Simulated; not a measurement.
# KNaCl2: a line through a two-coordinate scan

How does the energy of KNaCl₂ (R-3m, No. 166; 4 atoms in the cell) vary with equal engineering shear yz, xz and xy, at equal normal strain along x, y and z = 1 %?

Computed with an electronic-structure code (DFT PBEsol, scalar-relativistic, plane waves, PAW, unless a step's input says otherwise).

17 further runs of the same task are left out: 17 set aside as unsound or not needed.

## Step 1: Starting point

Symmetry: R-3m, No. 166, trigonal system. The conventional cell has a = 4.169 Å, b = 4.169 Å, c = 20.715 Å, α = 90.00°, β = 90.00°, γ = 120.00°. Around K (site symmetry -3m) lie 6 Cl at 3.07 Å. Na (site symmetry -3m) is surrounded by 6 Cl at 2.86 Å. Cl (site symmetry 3m) has 3 Na at 2.86 Å and 3 K at 3.07 Å as nearest neighbours.

As a file:

```
CELL_PARAMETERS angstrom
2.08474 1.20362 6.90485
-2.08474 1.20362 6.90485
0.00000 -2.40725 6.90485
ATOMIC_POSITIONS crystal
K 0.50000 0.50000 0.50000
Na 0.00000 0.00000 0.00000
Cl 0.74127 0.74127 0.74127
Cl 0.25873 0.25873 0.25873
```

It goes back to an entry of the Materials Project, which need not be the stable form.

It is the result of an earlier relaxation at this level (volume 25.99 Å³/atom; gap on the mesh: 4.98 eV).

## Step 2: What is varied

The energy is mapped over two homogeneous strains (x along [1 0 0], y along [1 2 0], z along [0 0 1] of the conventional cell).

The axes are (1) equal engineering shear yz, xz and xy: 7 values from −4.00 %; (2) equal normal strain along x, y and z: 7 values from −3 to 3 %.

Nothing else is relaxed (fractional coordinates fixed). Energies count from the relaxed crystal. Points are written as (first, second).

## Step 3: Point (−4.00 %, 1 %)

input.yaml reads:

```yaml
crystal:
  lattice:
    - [1.94341697, 1.0358691426, 6.9081297609]
    - [-2.2677558979, 1.1192587043, 6.9915193226]
    - [-0.0899519851, -2.5694187598, 7.0220420206]
  atoms:
    - { symbol: K, position: [0.5, 0.5, 0.5] }
    - { symbol: Na, position: [0.0, 0.0, 0.0] }
    - { symbol: Cl, position: [0.7412724837, 0.7412724837, 0.7412724837] }
    - { symbol: Cl, position: [0.2587275163, 0.2587275163, 0.2587275163] }
basis:
  ecutwfc: 520.0
kpoints:
  mp_grid: { grid: [6, 6, 6] }
hamiltonian:
  xc: pbesol
scf:
  occupations: { method: fermi_dirac, width: 0.35 }
output:
  forces: true
  stress: true
  eigenvalues: true
```

Started as:

```bash
dft run input.yaml --threads 1 --pin off --max-ram 2048MiB --backend cpu --events-out ev --progress --plain --runs-dir out
```

Log, shortened:

```text
Warning: RAYON_NUM_THREADS=1 ignored (pool sized by the plan → 1); use --threads N
[...]
band count auto-derived: 23 (N_el = 32.0; filled up to band 16; 20 by the electrons, moments and atoms)
[...]
Pseudopotentials: kind: paw
Pseudopotential: K, paw, valence charge 9, recommended cutoff 420 eV (normal), K.paw
Pseudopotential: Na, paw, valence charge 9, recommended cutoff 420 eV (normal), Na.paw
Pseudopotential: Cl, paw, valence charge 7, recommended cutoff 420 eV (normal), Cl.paw
Functional definition: PBEsol
[...]
Crystal: 4 atoms, lattice volume = 106.978 Å³
Basis set: ecut = 520 eV, 2865 PW (Γ), FFT grids on a1−a3, −a1+a2, a1, exchange–correlation on 64×64×108 points (8 copies of the dense FFT grid, shifted against one another)
Bands: 23, of which v1, the nominal top of the filled ones, is band 16 counted from 1 (15 counted from 0)
Symmetry: 2 space group operations
Space group: P-1 (ITA 2), of the structure as read, at distance tolerance 4.7e-5 Å
k-points: 112 of 216
[...]
SCF iter   1: F=—  HF=-5120.937552 eV  |F-HF|=—  |Δ(HF+E_count)|=         —  Δρ=3.32e-3  dr2=1.53e-2  ethr=1.77e-3  ⟨swp⟩=6.6  Hψ=12176  notcnv=0
[...]
SCF iter   6: F=-5120.931824 eV  HF=-5120.931824 eV  |F-HF|=3.93e-8  |Δ(HF+E_count)|=   9.90e-7  Δρ=5.61e-6  dr2=3.03e-8  ethr=3.13e-10  ⟨swp⟩=6.0  Hψ=11756  notcnv=0
[...]
SCF converged after 6 iterations
Free energy (F): -5120.931824 eV
[...]
E sigma→0 (E₀):  -5120.930537 eV
Entropy (-TS):   -0.002574 eV (-0.643 meV/atom)
Fermi energy:    4.103172 eV
[...]
--- Forces (eV/Å), atoms counted from 1 ---
  atom   1  K      0.00000000     0.00000000     0.00000000
  atom   2  Na     0.00000000     0.00000000     0.00000000
  atom   3  Cl    -0.05415066    -0.01944691     0.00089894
  atom   4  Cl     0.05415066     0.01944691    -0.00089894
[...]
--- Stress (GPa, compression-positive) ---
       -0.206581       0.660717       0.825233
        0.660717      -0.588439       0.628912
        0.825233       0.628912      -0.449493
  P = ⅓ Tr σ = -0.4148 GPa (-4.148 kbar)
--- Band table (eV; the first three rows and the last of 112) ---
  k-point 0: bands = ["-47.7054", "-26.1590", "-19.8026", "-19.7814", "-19.7746", "-11.4075", "-11.4003", "-9.6937", "-9.6866", "-9.4837", "-0.5342", "0.5960", "0.6552", "0.8950", "0.9321", "0.9720", "5.8269", "8.1097", "8.9210", "9.6985", "9.9991", "10.7127", "11.0300"]
[...]
```

It took 20 s on 1 thread of Arm Neoverse V1, shared host; peak memory 0.55 GiB.

On the map this point reads 8.3 meV/atom.

## Step 4: Grid point (−2.67 %, 1 %)

Changes to input.yaml since step 3:

```diff
@@ -2,5 +2,5 @@
   lattice:
-    - [1.94341697, 1.0358691426, 6.9081297609]
-    - [-2.2677558979, 1.1192587043, 6.9915193226]
-    - [-0.0899519851, -2.5694187598, 7.0220420206]
+    - [1.9973383168, 1.0956499001, 6.9299973794]
+    - [-2.2138345511, 1.1513124326, 6.9856599119]
+    - [-0.06004295, -2.523501517, 7.0060338128]
   atoms:
```

Started as:

```bash
dft run input.yaml --threads 1 --pin off --max-ram 2048MiB --backend cpu --events-out ev --progress --plain --runs-dir out
```

Log, shortened:

```text
Warning: RAYON_NUM_THREADS=1 ignored (pool sized by the plan → 1); use --threads N
[...]
band count auto-derived: 23 (N_el = 32.0; filled up to band 16; 20 by the electrons, moments and atoms)
[...]
Pseudopotentials: kind: paw
Pseudopotential: K, paw, valence charge 9, recommended cutoff 420 eV (normal), K.paw
Pseudopotential: Na, paw, valence charge 9, recommended cutoff 420 eV (normal), Na.paw
Pseudopotential: Cl, paw, valence charge 7, recommended cutoff 420 eV (normal), Cl.paw
Functional definition: PBEsol
[...]
Crystal: 4 atoms, lattice volume = 107.049 Å³
Basis set: ecut = 520 eV, 2881 PW (Γ), FFT grids on a1−a3, −a1+a2, a1, exchange–correlation on 64×64×120 points (8 copies of the dense FFT grid, shifted against one another)
Bands: 23, of which v1, the nominal top of the filled ones, is band 16 counted from 1 (15 counted from 0)
Symmetry: 2 space group operations
[...]
SCF iter   1: F=—  HF=-5120.952723 eV  |F-HF|=—  |Δ(HF+E_count)|=         —  Δρ=3.31e-3  dr2=1.52e-2  ethr=1.77e-3  ⟨swp⟩=6.7  Hψ=12188  notcnv=0
[...]
SCF iter   6: F=-5120.947041 eV  HF=-5120.947041 eV  |F-HF|=3.71e-8  |Δ(HF+E_count)|=   1.01e-6  Δρ=5.84e-6  dr2=3.33e-8  ethr=3.13e-10  ⟨swp⟩=6.1  Hψ=11701  notcnv=0
[...]
SCF converged after 6 iterations
Free energy (F): -5120.947041 eV
[...]
E sigma→0 (E₀):  -5120.945758 eV
Entropy (-TS):   -0.002568 eV (-0.642 meV/atom)
Fermi energy:    4.099175 eV
[...]
--- Forces (eV/Å), atoms counted from 1 ---
  atom   1  K      0.00000000     0.00000000     0.00000000
  atom   2  Na     0.00000000     0.00000000     0.00000000
  atom   3  Cl    -0.03435273    -0.01270917     0.00656784
  atom   4  Cl     0.03435273     0.01270917    -0.00656784
[...]
--- Stress (GPa, compression-positive) ---
       -0.392281       0.420009       0.520834
        0.420009      -0.621373       0.403942
        0.520834       0.403942      -0.574081
  P = ⅓ Tr σ = -0.5292 GPa (-5.292 kbar)
--- Band table (eV; the first three rows and the last of 112) ---
[... band rows left out ...]
[...]
```

Run time: 18 s. Hardware: 1 thread of Arm Neoverse V1, shared host; peak memory 0.55 GiB.

On the map this point reads 4.5 meV/atom.

## Step 5: The run at (−1.33 %, 1 %)

Changes to input.yaml since step 4:

```diff
@@ -2,5 +2,5 @@
   lattice:
-    - [1.9973383168, 1.0956499001, 6.9299973794]
-    - [-2.2138345511, 1.1513124326, 6.9856599119]
-    - [-0.06004295, -2.523501517, 7.0060338128]
+    - [2.0516650872, 1.155880137, 6.9520294161]
+    - [-2.1595077807, 1.1836071662, 6.9797564454]
+    - [-0.029909035, -2.4772390317, 6.9899052425]
   atoms:
```

Started as:

```bash
dft run input.yaml --threads 1 --pin off --max-ram 2048MiB --backend cpu --events-out ev --progress --plain --runs-dir out
```

Log, shortened:

```text
[...]
SCF converged after 6 iterations
Free energy (F): -5120.955735 eV
[...]
E sigma→0 (E₀):  -5120.954453 eV
Entropy (-TS):   -0.002564 eV (-0.641 meV/atom)
Fermi energy:    4.096748 eV
[...]
--- Forces (eV/Å), atoms counted from 1 ---
  atom   1  K      0.00000000     0.00000000     0.00000000
  atom   2  Na     0.00000000     0.00000000     0.00000000
  atom   3  Cl    -0.01625930    -0.00621520     0.00984099
  atom   4  Cl     0.01625930     0.00621520    -0.00984099
[...]
--- Stress (GPa, compression-positive) ---
       -0.519014       0.199647       0.246321
        0.199647      -0.622505       0.193996
        0.246321       0.193996      -0.647056
  P = ⅓ Tr σ = -0.5962 GPa (-5.962 kbar)
--- Band table (eV; the first three rows and the last of 112) ---
  k-point 0: bands = ["-47.7215", "-26.1739", "-19.8177", "-19.7948", "-19.7924", "-11.4101", "-11.3963", "-9.7051", "-9.7022", "-9.5061", "-0.5351", "0.6130", "0.6312", "0.9100", "0.9258", "0.9391", "5.8205", "8.1037", "8.9208", "9.7825", "9.8831", "10.8175", "10.9278"]
[...]
```

Wall time 21 s (1 thread of Arm Neoverse V1, shared host); peak memory 0.55 GiB.

On the map this point reads 2.3 meV/atom.

## Step 6: Point (0.00 %, 1 %)

Changes to input.yaml since step 5:

```diff
@@ -2,5 +2,5 @@
   lattice:
-    - [2.0516650872, 1.155880137, 6.9520294161]
-    - [-2.1595077807, 1.1836071662, 6.9797564454]
-    - [-0.029909035, -2.4772390317, 6.9899052425]
+    - [2.1055864339, 1.2156608945, 6.9738970347]
+    - [-2.1055864339, 1.2156608945, 6.9738970347]
+    - [0.0, -2.4313217889, 6.9738970347]
   atoms:
```

Started as:

```bash
dft run input.yaml --threads 1 --pin off --max-ram 2048MiB --backend cpu --events-out ev --progress --plain --runs-dir out
```

Log, shortened:

```text
Warning: RAYON_NUM_THREADS=1 ignored (pool sized by the plan → 1); use --threads N
[...]
band count auto-derived: 23 (N_el = 32.0; filled up to band 16; 20 by the electrons, moments and atoms)
[...]
Pseudopotentials: kind: paw
Pseudopotential: K, paw, valence charge 9, recommended cutoff 420 eV (normal), K.paw
Pseudopotential: Na, paw, valence charge 9, recommended cutoff 420 eV (normal), Na.paw
Pseudopotential: Cl, paw, valence charge 7, recommended cutoff 420 eV (normal), Cl.paw
Functional definition: PBEsol
[...]
Crystal: 4 atoms, lattice volume = 107.106 Å³
Basis set: ecut = 520 eV, 2911 PW (Γ), FFT grids on a1−a3, a2−a3, a3, exchange–correlation on 64×64×120 points (8 copies of the dense FFT grid, shifted against one another)
Bands: 23, of which v1, the nominal top of the filled ones, is band 16 counted from 1 (15 counted from 0)
Symmetry: 12 space group operations
[...]
SCF iter   1: F=—  HF=-5120.964230 eV  |F-HF|=—  |Δ(HF+E_count)|=         —  Δρ=3.30e-3  dr2=1.51e-2  ethr=1.77e-3  ⟨swp⟩=6.6  Hψ=3516  notcnv=0
[...]
SCF iter   6: F=-5120.958471 eV  HF=-5120.958471 eV  |F-HF|=4.04e-8  |Δ(HF+E_count)|=   8.75e-7  Δρ=5.72e-6  dr2=3.12e-8  ethr=3.13e-10  ⟨swp⟩=6.1  Hψ=3351  notcnv=0
[...]
SCF converged after 6 iterations
Free energy (F): -5120.958471 eV
[...]
E sigma→0 (E₀):  -5120.957189 eV
Entropy (-TS):   -0.002563 eV (-0.641 meV/atom)
Fermi energy:    4.095976 eV
[...]
--- Forces (eV/Å), atoms counted from 1 ---
  atom   1  K     -0.00000000     0.00000000     0.00000000
  atom   2  Na    -0.00000000     0.00000000     0.00000000
  atom   3  Cl    -0.00000000     0.00000000     0.01085780
  atom   4  Cl     0.00000000    -0.00000000    -0.01085780
[...]
--- Stress (GPa, compression-positive) ---
       -0.591253       0.000000       0.000000
        0.000000      -0.591253      -0.000000
        0.000000      -0.000000      -0.670488
  P = ⅓ Tr σ = -0.6177 GPa (-6.177 kbar)
--- Band table (eV; the first three rows and the last of 32) ---
[... band rows left out ...]
[...]
```

Run time: 5.8 s. Hardware: 1 thread of Arm Neoverse V1, shared host; peak memory 0.4 GiB.

On the map this point reads 1.6 meV/atom.

## Step 7: Point (1.33 %, 1 %)

Changes to input.yaml since step 6:

```diff
@@ -2,5 +2,5 @@
   lattice:
-    - [2.1055864339, 1.2156608945, 6.9738970347]
-    - [-2.1055864339, 1.2156608945, 6.9738970347]
-    - [0.0, -2.4313217889, 6.9738970347]
+    - [2.1595077807, 1.2754416519, 6.9957646532]
+    - [-2.0516650872, 1.2477146227, 6.968037624]
+    - [0.029909035, -2.385404546, 6.9578888269]
   atoms:
```

Started as:

```bash
dft run input.yaml --threads 1 --pin off --max-ram 2048MiB --backend cpu --events-out ev --progress --plain --runs-dir out
```

Log, shortened:

```text
[...]
SCF converged after 6 iterations
Free energy (F): -5120.955903 eV
[...]
E sigma→0 (E₀):  -5120.954621 eV
Entropy (-TS):   -0.002564 eV (-0.641 meV/atom)
Fermi energy:    4.096750 eV
[...]
--- Forces (eV/Å), atoms counted from 1 ---
  atom   1  K      0.00000000     0.00000000     0.00000000
  atom   2  Na     0.00000000     0.00000000     0.00000000
  atom   3  Cl     0.01469699     0.00604403     0.00989844
  atom   4  Cl    -0.01469699    -0.00604403    -0.00989844
[...]
--- Stress (GPa, compression-positive) ---
       -0.615824      -0.183356      -0.225491
       -0.183356      -0.527204      -0.181748
       -0.225491      -0.181748      -0.647883
  P = ⅓ Tr σ = -0.5970 GPa (-5.970 kbar)
--- Band table (eV; the first three rows and the last of 112) ---
  k-point 0: bands = ["-47.7215", "-26.1740", "-19.8177", "-19.7948", "-19.7923", "-11.4101", "-11.3962", "-9.7054", "-9.7020", "-9.5062", "-0.5351", "0.6137", "0.6305", "0.9092", "0.9288", "0.9368", "5.8205", "8.1037", "8.9206", "9.7828", "9.8830", "10.8173", "10.9289"]
[...]
```

Wall time 21 s (1 thread of Arm Neoverse V1, shared host); peak memory 0.55 GiB.

That is 2.2 meV/atom from the zero.

## Step 8: The run at (2.67 %, 1 %)

Changes to input.yaml since step 7:

```diff
@@ -2,5 +2,5 @@
   lattice:
-    - [2.1595077807, 1.2754416519, 6.9957646532]
-    - [-2.0516650872, 1.2477146227, 6.968037624]
-    - [0.029909035, -2.385404546, 6.9578888269]
+    - [2.2138345511, 1.3356718888, 7.01779669]
+    - [-1.9973383168, 1.2800093564, 6.9621341575]
+    - [0.06004295, -2.3391420607, 6.9417602566]
   atoms:
```

Started as:

```bash
dft run input.yaml --threads 1 --pin off --max-ram 2048MiB --backend cpu --events-out ev --progress --plain --runs-dir out
```

Log, shortened:

```text
Warning: RAYON_NUM_THREADS=1 ignored (pool sized by the plan → 1); use --threads N
[...]
band count auto-derived: 23 (N_el = 32.0; filled up to band 16; 20 by the electrons, moments and atoms)
[...]
Pseudopotentials: kind: paw
Pseudopotential: K, paw, valence charge 9, recommended cutoff 420 eV (normal), K.paw
Pseudopotential: Na, paw, valence charge 9, recommended cutoff 420 eV (normal), Na.paw
Pseudopotential: Cl, paw, valence charge 7, recommended cutoff 420 eV (normal), Cl.paw
Functional definition: PBEsol
[...]
Crystal: 4 atoms, lattice volume = 107.050 Å³
Basis set: ecut = 520 eV, 2869 PW (Γ), FFT grids on a1−a2, a2−a3, a3, exchange–correlation on 64×64×120 points (8 copies of the dense FFT grid, shifted against one another)
Bands: 23, of which v1, the nominal top of the filled ones, is band 16 counted from 1 (15 counted from 0)
Symmetry: 2 space group operations
[...]
SCF iter   1: F=—  HF=-5120.954150 eV  |F-HF|=—  |Δ(HF+E_count)|=         —  Δρ=3.31e-3  dr2=1.52e-2  ethr=1.77e-3  ⟨swp⟩=6.6  Hψ=12241  notcnv=0
[...]
SCF iter   6: F=-5120.948406 eV  HF=-5120.948406 eV  |F-HF|=3.22e-8  |Δ(HF+E_count)|=   1.13e-6  Δρ=6.17e-6  dr2=3.84e-8  ethr=3.13e-10  ⟨swp⟩=6.2  Hψ=11734  notcnv=0
[...]
SCF converged after 6 iterations
Free energy (F): -5120.948406 eV
[...]
E sigma→0 (E₀):  -5120.947123 eV
Entropy (-TS):   -0.002567 eV (-0.642 meV/atom)
Fermi energy:    4.099153 eV
[...]
--- Forces (eV/Å), atoms counted from 1 ---
  atom   1  K      0.00000000     0.00000000     0.00000000
  atom   2  Na     0.00000000     0.00000000     0.00000000
  atom   3  Cl     0.02803830     0.01203577     0.00705608
  atom   4  Cl    -0.02803830    -0.01203577    -0.00705608
[...]
--- Stress (GPa, compression-positive) ---
       -0.597229      -0.354139      -0.436387
       -0.354139      -0.428729      -0.354417
       -0.436387      -0.354417      -0.580810
  P = ⅓ Tr σ = -0.5356 GPa (-5.356 kbar)
--- Band table (eV; the first three rows and the last of 112) ---
[... band rows left out ...]
[...]
```

Wall time 18 s (1 thread of Arm Neoverse V1, shared host); peak memory 0.55 GiB.

Energy on the map's scale: 4.1 meV/atom.

## Step 9: Point (4.00 %, 1 %)

Changes to input.yaml since step 8:

```diff
@@ -2,5 +2,5 @@
   lattice:
-    - [2.2138345511, 1.3356718888, 7.01779669]
-    - [-1.9973383168, 1.2800093564, 6.9621341575]
-    - [0.06004295, -2.3391420607, 6.9417602566]
+    - [2.2677558979, 1.3954526463, 7.0396643085]
+    - [-1.94341697, 1.3120630846, 6.9562747468]
+    - [0.0899519851, -2.2932248179, 6.9257520488]
   atoms:
```

Started as:

```bash
dft run input.yaml --threads 1 --pin off --max-ram 2048MiB --backend cpu --events-out ev --progress --plain --runs-dir out
```

Log, shortened:

```text
[...]
SCF converged after 6 iterations
Free energy (F): -5120.936440 eV
[...]
E sigma→0 (E₀):  -5120.935155 eV
Entropy (-TS):   -0.002571 eV (-0.643 meV/atom)
Fermi energy:    4.103107 eV
[...]
--- Forces (eV/Å), atoms counted from 1 ---
  atom   1  K      0.00000000     0.00000000     0.00000000
  atom   2  Na     0.00000000     0.00000000     0.00000000
  atom   3  Cl     0.03992468     0.01793821     0.00251235
  atom   4  Cl    -0.03992468    -0.01793821    -0.00251235
[...]
--- Stress (GPa, compression-positive) ---
       -0.540052      -0.512096      -0.633837
       -0.512096      -0.296529      -0.517237
       -0.633837      -0.517237      -0.472213
  P = ⅓ Tr σ = -0.4363 GPa (-4.363 kbar)
--- Band table (eV; the first three rows and the last of 112) ---
  k-point 0: bands = ["-47.7061", "-26.1594", "-19.8034", "-19.7822", "-19.7749", "-11.4076", "-11.3989", "-9.6966", "-9.6846", "-9.4851", "-0.5347", "0.6026", "0.6491", "0.8931", "0.9461", "0.9576", "5.8273", "8.1101", "8.9158", "9.7028", "9.9998", "10.7175", "11.0473"]
[...]
```

It took 21 s on 1 thread of Arm Neoverse V1, shared host; peak memory 0.55 GiB.

Energy on the map's scale: 7.1 meV/atom.

## Step 10: Results

```
equal engineering shear yz, xz and xy (%)  step  energy (meV/atom)  slope (meV/atom per %)  pressure (GPa)  band gap on the k-mesh (eV)  largest force on an atom (eV/Å)
                                    −4.00     3                8.3                    −3.5           −0.41                        4.855                            0.058
                                    −2.67     4                4.5                    −2.2           −0.53                        4.869                            0.037
                                    −1.33     5                2.3                    −1.0           −0.60                        4.881                            0.020
                                     0.00     6                1.6                     0.0           −0.62                        4.886                            0.011
                                     1.33     7                2.2                     1.0           −0.60                        4.884                            0.019
                                     2.67     8                4.1                     1.8           −0.54                        4.877                            0.031
                                     4.00     9                7.1                     2.7           −0.44                        4.870                            0.044
```

Energies count from the relaxed crystal. Slopes come from the forces (and the stress, where the cell changes), not from differences of energies.

What this shows: Along the line the energy is lowest at 0.00 %, 1.6 meV/atom from the zero. A fit to energies and slopes at the lowest point and its two neighbours puts the minimum at 0.000 %, with a curvature of about 0.75 meV/atom per %². Divided by the reference volume, that is a stiffness of about 46 GPa for this pattern of strain, with the ions clamped. The highest point computed, at −4.00 %, lies 6.7 meV/atom above the lowest. This is one cut through a surface in two coordinates; the map's lowest point lies off it.

These are semilocal Kohn-Sham gaps, which aren't the measured quantity. Such gaps usually fall short of the measured ones.
